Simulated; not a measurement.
# BaTiO3: a test of stability by relaxation and further scans

Aim: for BaTiO3, disturb the structure and relax it again.

Program: an electronic-structure code. Level of theory: DFT PBE, scalar-relativistic, plane waves, PAW. These are calculated values, not measurements.

2 further runs of the same task are left out: 1 that didn't finish, 1 set aside as unsound or not needed.

### 1 Starting point

Symmetry: P4mm, No. 99, tetragonal system. Conventional cell: a = 3.985 Å, b = 3.985 Å, c = 4.202 Å, α = 90.00°, β = 90.00°, γ = 90.00°. Ba (site symmetry 4mm) has 12 O at 2.80 to 2.99 Å in its first shell of neighbours. Ti (site symmetry 4mm) has 5 O at 1.81 to 2.00 Å in its first shell of neighbours. O (site symmetry 4mm) is surrounded by 1 Ti at 1.81 Å. O (site symmetry 2mm) has 2 Ti at 2.00 Å and 4 Ba at 2.80 to 2.99 Å in its first shell of neighbours.

As a file:

```cif
data_structure
_symmetry_space_group_name_H-M 'P 1'
_symmetry_Int_Tables_number 1
_cell_length_a 3.9854
_cell_length_b 3.9854
_cell_length_c 4.2018
_cell_angle_alpha 90.000
_cell_angle_beta 90.000
_cell_angle_gamma 90.000
_cell_volume 66.74
loop_
_atom_site_label
_atom_site_type_symbol
_atom_site_fract_x
_atom_site_fract_y
_atom_site_fract_z
_atom_site_occupancy
Ba1 Ba 0.00000 0.00000 0.98632 1
Ti1 Ti 0.50000 0.50000 0.46908 1
O1 O 0.50000 0.50000 0.03785 1
O2 O 0.50000 0.00000 0.51738 1
O3 O 0.00000 0.50000 0.51738 1
```

This cell was relaxed beforehand with the same method: volume 13.35 Å³/atom, gap on the mesh 1.84 eV.

### 2 The reference cell

The reference gives a free energy of -10159.6189 eV, pressure 0.00 GPa, largest force 0.001 eV/Å and gap on the mesh 1.84 eV. It was computed beforehand with the settings of the runs below.

### 3 Breaking the symmetry

All atoms moved at random, sigma 0.1 Å a component. Displacements in the unstrained cell, with the mean shift removed:

| atom | ux (Å) | uy (Å) | uz (Å) |
| --- | --- | --- | --- |
| Ba1 | -0.008 | 0.096 | -0.017 |
| Ti2 | 0.061 | -0.172 | -0.071 |
| O3 | -0.023 | 0.077 | 0.027 |
| O4 | -0.003 | -0.022 | 0.125 |
| O5 | -0.028 | 0.020 | -0.063 |

### 4 Single point of the disturbed structure

input.yaml reads:

```yaml
crystal:
  lattice:
    - [3.9853536484, 0.0, 0.0]
    - [0.0, 3.9853536484, 0.0]
    - [0.0, 0.0, 4.2018073103]
  atoms:
    - { symbol: Ba, position: [-0.0019018399, 0.0240023749, 0.9823114675] }
    - { symbol: Ti, position: [0.5152599478, 0.4569551504, 0.4520803818] }
    - { symbol: O, position: [0.4943398927, 0.5194301826, 0.0441872197] }
    - { symbol: O, position: [0.4992199377, -0.0054966831, 0.5470807539] }
    - { symbol: O, position: [-0.0069179384, 0.5051089752, 0.5023401771] }
basis:
  ecutwfc: 420
kpoints:
  mp_grid: { grid: [6, 6, 6] }
hamiltonian:
  xc: pbe
scf:
  occupations: { method: gaussian, width: 0.05 }
output:
  forces: true
  stress: true
  eigenvalues: true
```

Launch:

```bash
$ dft run input.yaml --threads 2 --pin off --max-ram 5120MiB --backend cpu --events-out ev --progress --plain --runs-dir out
```

Standard output, cut to the lines that bear on the results:

```text
Warning: RAYON_NUM_THREADS=2 ignored (pool sized by the plan → 2); use --threads N
[...]
Pseudopotentials: kind: paw
Pseudopotential: Ba, paw, valence charge 10, recommended cutoff 420 eV (normal), Ba.paw
Pseudopotential: Ti, paw, valence charge 12, recommended cutoff 420 eV (normal), Ti.paw
Pseudopotential: O, paw, valence charge 6, recommended cutoff 420 eV (normal), O.paw
Functional definition: PBE
[...]
Crystal: 5 atoms, lattice volume = 66.737 Å³
Basis set: ecut = 420 eV, 1303 PW (Γ), exchange–correlation on 54×54×60 points (8 copies of the dense FFT grid, shifted against one another)
Bands: 25, of which v1, the nominal top of the filled ones, is band 20 counted from 1 (19 counted from 0)
Symmetry: 1 space group operations
[...]
SCF converged after 6 iterations
Free energy (F): -10159.304123 eV
[...]
E sigma→0 (E₀):  -10159.304123 eV
Fermi energy:    11.207471 eV
[...]
--- Forces (eV/Å), atoms counted from 1 ---
  atom   1  Ba     0.17495286    -0.95437566    -0.19240882
  atom   2  Ti    -0.18874695     1.32208085     2.17066062
  atom   3  O      0.04181624    -0.57871111    -1.33669493
  atom   4  O     -0.04385878     0.58983757    -0.76648565
  atom   5  O      0.01583098    -0.37882226     0.12494554
[...]
--- Stress (GPa, compression-positive) ---
        3.313008      -0.443198      -0.303760
       -0.443199       1.219072       1.747047
       -0.303761       1.747046       8.665430
  P = ⅓ Tr σ = 4.3992 GPa (43.992 kbar)
--- Band table (eV; the first three rows and the last of 112) ---
[... band rows left out ...]
[...]
```

Run time: 5.2 s. Hardware: 2 threads of Intel Xeon Platinum 8488C (Sapphire Rapids), shared host; peak memory 0.49 GiB.

### 5 Variant: hubbard.sites [{species: Ti, l: d, u_eff: 4.0}], hubbard.double_counting amf, lower_state_search standard

Changes to input.yaml since step 4:

```diff
@@ -17,7 +17,9 @@
   xc: pbe
+  hubbard: { sites: [{ species: Ti, l: d, u_eff: 4.0 }], double_counting: amf }
 scf:
   occupations: { method: gaussian, width: 0.05 }
+  lower_state_search: standard
 output:
   forces: true
+  eigenvalues: true
   stress: true
-  eigenvalues: true
```

Launch:

```bash
$ dft run input.yaml --threads 2 --pin off --max-ram 5120MiB --backend cpu --events-out ev --progress --plain --runs-dir out
```

Standard output, cut to the lines that bear on the results:

```text
Warning: RAYON_NUM_THREADS=2 ignored (pool sized by the plan → 2); use --threads N
Ba: projections on atomic orbitals take those of the free atom [Kr 4d10] 5s2 5p6 6s2, of charge +0.00 (hamiltonian.pseudopotentials.projection_atoms); the dataset's partial waves leave at most 9.7e-6 of an orbital's norm unspanned inside its sphere
[...]
  atom   3  O      0.04595786    -0.57138874    -1.28850223
  atom   4  O     -0.03764616     0.57693611    -0.75982356
  atom   5  O      0.03061062    -0.38781167     0.11848584
[...]
--- Stress (GPa, compression-positive) ---
        3.396666      -0.469892      -0.327360
       -0.469892       1.181232       1.781484
       -0.327360       1.781483       8.400768
  P = ⅓ Tr σ = 4.3262 GPa (43.262 kbar)
--- Band table (eV; the first three rows and the last of 112) ---
[... band rows left out ...]
[...]
Occupation matrices written to <dir>
```

Wall time 9.9 s (2 threads of Intel Xeon Platinum 8488C (Sapphire Rapids), shared host); peak memory 0.59 GiB.

| run | ending | energy change | pressure (GPa) | gap (eV) | force (eV/Å) | cycles | time |
| --- | --- | --- | --- | --- | --- | --- | --- |
| step 4 | converged | 0 | 4.4 | 2.55 | 2.55 | 6 | 5.2 s |
| variant | converged | -7.2 meV/atom (Hubbard term changed: no physical gain or loss) | 4.3 | 2.71 | 2.52 | 10 | 9.9 s |

Changing the Hubbard U, double counting of the Hubbard term and search for lower states moves the energy by -7.2 meV/atom, and the gap on the mesh goes from 2.55 to 2.71 eV and the largest force goes from 2.55 to 2.52 eV/Å. The U term adds an energy of its own, so the shift says nothing about which run is better. Cost: 10 SCF cycles against 6, 9.9 s against 5.2 s.

(Part 1 of 3 ends here.)
